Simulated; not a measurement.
**LiY3: single points about a listed cell**

How do energy, forces, pressure and gap of LiY3 change under moves of single atoms, further strains and shifts, swapped elements, distortions that keep the symmetry? Each case is one self-consistent run.

Computed with an electronic-structure code (DFT PBEsol, scalar-relativistic, plane waves, PAW, unless a step's input says otherwise).

## Step 1: The structure to begin with

It takes space group Fm-3m (No. 225, cubic). Conventional cell: a = 7.800 Å, b = 7.800 Å, c = 7.800 Å, α = 90.00°, β = 90.00°, γ = 90.00°. Li (site symmetry m-3m) has 8 Y at 3.38 Å as nearest neighbours. Y (site symmetry -43m) has 4 Li at 3.38 Å and 4 Y at 3.38 Å as nearest neighbours. Y (site symmetry m-3m) is surrounded by 8 Y at 3.38 Å.

As a file:

```cif
data_structure
_symmetry_space_group_name_H-M 'Fm-3m'
_symmetry_Int_Tables_number 225
_cell_length_a 7.7997
_cell_length_b 7.7997
_cell_length_c 7.7997
_cell_angle_alpha 90.000
_cell_angle_beta 90.000
_cell_angle_gamma 90.000
_cell_volume 474.50
loop_
_atom_site_label
_atom_site_type_symbol
_atom_site_symmetry_multiplicity
_atom_site_Wyckoff_symbol
_atom_site_fract_x
_atom_site_fract_y
_atom_site_fract_z
_atom_site_occupancy
Li1 Li 4 a 0.00000 0.00000 0.00000 1
Y1 Y 8 c 0.25000 0.75000 0.75000 1
Y2 Y 4 b 0.50000 0.00000 0.00000 1
```

The structure comes from the Materials Project (structure only).

## Step 2: Substitution of an element: Li → Na, first probe

Against the listed cell: Na takes all sites of Li, and lengths are scaled by 1.033 as a first guess of the size; strain xx, yy, zz, yz, xz, xy = -0.2, -0.2, -0.2, +0.0, +0.0, +0.0 %.

The input, input.yaml:

```yaml
crystal:
  lattice:
    - [0.0, 4.0207961322, 4.0207961322]
    - [4.0207961322, 0.0, 4.0207961322]
    - [4.0207961322, 4.0207961322, 0.0]
  atoms:
    - { symbol: Na, position: [0.0, 0.0, 0.0] }
    - { symbol: "Y", position: [0.25, 0.25, 0.25] }
    - { symbol: "Y", position: [0.75, 0.75, 0.75] }
    - { symbol: "Y", position: [0.5, 0.5, 0.5] }
basis:
  ecutwfc: 420
kpoints:
  mp_grid: { grid: [4, 4, 4] }
hamiltonian:
  xc: pbesol
scf:
  occupations: { method: gaussian, width: 0.1 }
output:
  forces: true
  stress: true
  eigenvalues: true
```

Run with:

```sh
$ dft run input.yaml --threads 1 --pin off --max-ram 1331MiB --backend cpu --events-out ev --progress --plain --runs-dir out
```

The program printed, cut to the lines that bear on the results:

```text
Warning: RAYON_NUM_THREADS=1 ignored (pool sized by the plan → 1); use --threads N
[...]
Pseudopotentials: kind: paw
Pseudopotential: Na, paw, valence charge 9, recommended cutoff 420 eV (normal), Na.paw
Pseudopotential: Y, paw, valence charge 11, recommended cutoff 420 eV (normal), Y.paw
Functional definition: PBEsol
[...]
Crystal: 4 atoms, lattice volume = 130.007 Å³
Basis set: ecut = 420 eV, 2637 PW (Γ), exchange–correlation on 80×80×80 points (8 copies of the dense FFT grid, shifted against one another)
Bands: 26, of which v1, the nominal top of the filled ones, is band 21 counted from 1 (20 counted from 0)
Symmetry: 48 space group operations
Space group: Fm-3m (ITA 225), of the structure as read, at distance tolerance 5.1e-5 Å
k-points: 8 of 64
[...]
SCF iter   1: F=—  HF=-12859.769432 eV  |F-HF|=—  |Δ(HF+E_count)|=         —  Δρ=3.03e-3  dr2=5.16e-3  ethr=1.77e-3  ⟨swp⟩=4.8  Hψ=850  notcnv=0
[...]
SCF iter   6: F=-12859.768926 eV  HF=-12859.768926 eV  |F-HF|=6.18e-11  |Δ(HF+E_count)|=   3.41e-8  Δρ=1.47e-6  dr2=2.79e-9  ethr=1.71e-10  ⟨swp⟩=2.5  Hψ=697  notcnv=0
[...]
SCF converged after 6 iterations
Free energy (F): -12859.768926 eV
[...]
E sigma→0 (E₀):  -12859.752257 eV
Entropy (-TS):   -0.033338 eV (-8.335 meV/atom)
Fermi energy:    7.622288 eV
[...]
--- Forces (eV/Å), atoms counted from 1 ---
  atom   1  Na    -0.00000000     0.00000000     0.00000000
  atom   2  Y     -0.00000000    -0.00000000     0.00000000
  atom   3  Y     -0.00000000    -0.00000000    -0.00000000
  atom   4  Y      0.00000000    -0.00000000    -0.00000000
[...]
--- Stress (GPa, compression-positive) ---
       -1.622997       0.000000       0.000000
        0.000000      -1.622997       0.000000
        0.000000      -0.000000      -1.622997
  P = ⅓ Tr σ = -1.6230 GPa (-16.230 kbar)
--- Band table (eV; the first three rows and the last of 8) ---
  k-point 0: bands = ["-43.7387", "-35.4329", "-35.4124", "-35.1323", "-15.8445", "-15.8445", "-15.8445", "-15.4579", "-15.4579", "-15.4579", "-15.4476", "-15.4476", "-15.4476", "-15.1033", "-15.1033", "-15.1033", "3.1002", "6.7741", "6.7741", "7.3555", "7.3555", "7.3555", "8.0240", [...]
[...]
```

Run time: 3.8 s. Hardware: 1 thread of an x86-64 CPU, shared host; peak memory 0.38 GiB.

## Step 3: Substitution of an element: Li → Na

input.yaml, as its differences from that of step 2:

```diff
@@ -13,3 +13,3 @@
 kpoints:
-  mp_grid: { grid: [4, 4, 4] }
+  mp_grid: { grid: [10, 10, 10] }
 hamiltonian:
@@ -22 +22,2 @@
   eigenvalues: true
+  populations: true
```

Run with:

```sh
$ dft run input.yaml --threads 1 --pin off --max-ram 1331MiB --backend cpu --events-out ev --progress --plain --runs-dir out
```

The program printed, cut to the lines that bear on the results:

```text
Warning: RAYON_NUM_THREADS=1 ignored (pool sized by the plan → 1); use --threads N
[...]
[... 4 set-up lines as earlier in the session ...]
[...]
Crystal: 4 atoms, lattice volume = 130.007 Å³
Basis set: ecut = 420 eV, 2637 PW (Γ), exchange–correlation on 80×80×80 points (8 copies of the dense FFT grid, shifted against one another)
Bands: 26, of which v1, the nominal top of the filled ones, is band 21 counted from 1 (20 counted from 0)
[... 2 set-up lines as earlier in the session ...]
k-points: 47 of 1000
[...]
SCF iter   1: F=—  HF=-12859.777466 eV  |F-HF|=—  |Δ(HF+E_count)|=         —  Δρ=3.11e-3  dr2=8.35e-3  ethr=1.77e-3  ⟨swp⟩=4.8  Hψ=5179  notcnv=0
[...]
SCF converged after 7 iterations
Free energy (F): -12859.776593 eV
[...]
E sigma→0 (E₀):  -12859.762943 eV
Entropy (-TS):   -0.027301 eV (-6.825 meV/atom)
Fermi energy:    7.647913 eV
[...]
--- Forces (eV/Å), atoms counted from 1 ---
  atom   1  Na    -0.00000000    -0.00000000     0.00000000
  atom   2  Y     -0.00000000    -0.00000000     0.00000000
  atom   3  Y     -0.00000000    -0.00000000     0.00000000
  atom   4  Y      0.00000000    -0.00000000    -0.00000000
[...]
--- Stress (GPa, compression-positive) ---
       -1.566444      -0.000000       0.000000
       -0.000000      -1.566444       0.000000
       -0.000000       0.000000      -1.566444
  P = ⅓ Tr σ = -1.5664 GPa (-15.664 kbar)
--- Band table (eV; the first three rows and the last of 47) ---
[... band rows left out ...]
[...]
--- Löwdin populations: 4 sites ---
  site symbol       q [e]
     0     Na      8.6882
     1      Y     10.9478
     2      Y     10.9478
     3      Y     11.2066
  spilling = 0.004989 (of n_electrons = 42.000000)
```

Wall time 18 s (1 thread of an x86-64 CPU, shared host); peak memory 0.45 GiB.

Per atom:

| atom | Löwdin electrons |
| --- | --- |
| Na1 | 8.69 |
| Y2 | 10.95 |
| Y3 | 10.95 |
| Y4 | 11.21 |

The Löwdin counts miss 0.21 of the 42 electrons, which the atomic orbitals do not span, so they are no charges.

## Step 4: A single atom displaced

The change: atom 4 (Y) moved by 0.09 Å.

The input, input.yaml:

```yaml
crystal:
  lattice:
    - [0.0, 3.899852, 3.899852]
    - [3.899852, 0.0, 3.899852]
    - [3.899852, 3.899852, 0.0]
  atoms:
    - { symbol: Li, position: [0.0, 0.0, 0.0] }
    - { symbol: "Y", position: [0.25, 0.25, 0.25] }
    - { symbol: "Y", position: [0.75, 0.75, 0.75] }
    - { symbol: "Y", position: [0.4884611006, 0.5115388994, 0.5115388994] }
basis:
  ecutwfc: 420
kpoints:
  mp_grid: { grid: [8, 8, 8] }
hamiltonian:
  xc: pbesol
scf:
  occupations: { method: gaussian, width: 0.1 }
output:
  forces: true
  stress: true
  eigenvalues: true
```

Run with:

```sh
$ dft run input.yaml --threads 1 --pin off --max-ram 1331MiB --backend cpu --events-out ev --progress --plain --runs-dir out
```

The program printed, cut to the lines that bear on the results:

```text
Warning: RAYON_NUM_THREADS=1 ignored (pool sized by the plan → 1); use --threads N
[...]
[... 1 set-up line as earlier in the session ...]
Pseudopotential: Li, paw, valence charge 3, recommended cutoff 420 eV (normal), Li.paw
[... 2 set-up lines as earlier in the session ...]
[...]
Crystal: 4 atoms, lattice volume = 118.624 Å³
Basis set: ecut = 420 eV, 2277 PW (Γ), exchange–correlation on 80×80×80 points (8 copies of the dense FFT grid, shifted against one another)
Bands: 22, of which v1, the nominal top of the filled ones, is band 18 counted from 1 (17 counted from 0)
Symmetry: 8 space group operations
Space group: I4mm (ITA 107), of the structure as read, at distance tolerance 4.9e-5 Å
k-points: 59 of 512 (time reversal used)
[...]
SCF iter   1: F=—  HF=-11587.405940 eV  |F-HF|=—  |Δ(HF+E_count)|=         —  Δρ=3.14e-3  dr2=8.84e-3  ethr=1.77e-3  ⟨swp⟩=4.6  Hψ=5491  notcnv=0
[...]
SCF iter   6: F=-11587.403406 eV  HF=-11587.403406 eV  |F-HF|=3.79e-9  |Δ(HF+E_count)|=   3.04e-8  Δρ=2.89e-6  dr2=1.47e-8  ethr=2.78e-10  ⟨swp⟩=4.6  Hψ=4328  notcnv=0
[...]
SCF converged after 6 iterations
Free energy (F): -11587.403406 eV
[...]
E sigma→0 (E₀):  -11587.393225 eV
Entropy (-TS):   -0.020361 eV (-5.090 meV/atom)
Fermi energy:    7.856979 eV
[...]
--- Forces (eV/Å), atoms counted from 1 ---
  atom   1  Li    -0.01748314     0.00000000     0.00000000
  atom   2  Y      0.14600540     0.00000000     0.00000000
  atom   3  Y      0.14600540     0.00000000    -0.00000000
  atom   4  Y     -0.27452734     0.00000000     0.00000000
[...]
--- Stress (GPa, compression-positive) ---
       -1.513010      -0.000000       0.000000
       -0.000000      -1.459270       0.000000
        0.000000       0.000000      -1.459270
  P = ⅓ Tr σ = -1.4772 GPa (-14.772 kbar)
--- Band table (eV; the first three rows and the last of 59) ---
[... band rows left out ...]
[...]
```

Wall time 20 s (1 thread of an x86-64 CPU, shared host); peak memory 0.43 GiB.

## Step 5: A change within the space group

The change: strain xx, yy, zz, yz, xz, xy = -2.8, -2.8, -2.8, +0.0, +0.0, +0.0 %.

The input, input.yaml:

```yaml
crystal:
  lattice:
    - [0.0, 3.7899931692, 3.7899931692]
    - [3.7899931692, 0.0, 3.7899931692]
    - [3.7899931692, 3.7899931692, 0.0]
  atoms:
    - { symbol: Li, position: [0.0, 0.0, 0.0] }
    - { symbol: "Y", position: [0.25, 0.25, 0.25] }
    - { symbol: "Y", position: [0.75, 0.75, 0.75] }
    - { symbol: "Y", position: [0.5, 0.5, 0.5] }
basis:
  ecutwfc: 420
kpoints:
  mp_grid: { grid: [10, 10, 10] }
hamiltonian:
  xc: pbesol
scf:
  occupations: { method: gaussian, width: 0.1 }
output:
  forces: true
  stress: true
  eigenvalues: true
```

Run with:

```sh
$ dft run input.yaml --threads 1 --pin off --max-ram 1331MiB --backend cpu --events-out ev --progress --plain --runs-dir out
```

The program printed, cut to the lines that bear on the results:

```text
Warning: RAYON_NUM_THREADS=1 ignored (pool sized by the plan → 1); use --threads N
[...]
[... 4 set-up lines as earlier in the session ...]
[...]
Crystal: 4 atoms, lattice volume = 108.879 Å³
Basis set: ecut = 420 eV, 2109 PW (Γ), exchange–correlation on 72×72×72 points (8 copies of the dense FFT grid, shifted against one another)
Bands: 22, of which v1, the nominal top of the filled ones, is band 18 counted from 1 (17 counted from 0)
[... 1 set-up line as earlier in the session ...]
Space group: Fm-3m (ITA 225), of the structure as read, at distance tolerance 4.8e-5 Å
k-points: 47 of 1000
[...]
SCF iter   1: F=—  HF=-11587.425039 eV  |F-HF|=—  |Δ(HF+E_count)|=         —  Δρ=3.19e-3  dr2=6.77e-3  ethr=1.77e-3  ⟨swp⟩=4.6  Hψ=4297  notcnv=0
[...]
SCF iter   6: F=-11587.422016 eV  HF=-11587.422016 eV  |F-HF|=2.31e-9  |Δ(HF+E_count)|=   2.39e-8  Δρ=2.37e-6  dr2=8.70e-9  ethr=2.78e-10  ⟨swp⟩=4.3  Hψ=3343  notcnv=0
[...]
SCF converged after 6 iterations
Free energy (F): -11587.422016 eV
[...]
E sigma→0 (E₀):  -11587.413593 eV
Entropy (-TS):   -0.016847 eV (-4.212 meV/atom)
Fermi energy:    8.718729 eV
[...]
--- Forces (eV/Å), atoms counted from 1 ---
  atom   1  Li    -0.00000000     0.00000000     0.00000000
  atom   2  Y      0.00000000     0.00000000     0.00000000
  atom   3  Y     -0.00000000    -0.00000000     0.00000000
  atom   4  Y      0.00000000    -0.00000000     0.00000000
[...]
--- Stress (GPa, compression-positive) ---
        1.504769       0.000000       0.000000
       -0.000000       1.504769      -0.000000
       -0.000000      -0.000000       1.504769
  P = ⅓ Tr σ = 1.5048 GPa (15.048 kbar)
--- Band table (eV; the first three rows and the last of 47) ---
[... band rows left out ...]
[...]
```

Wall time 11 s (1 thread of an x86-64 CPU, shared host); peak memory 0.42 GiB.

[end of part 1 of 2]
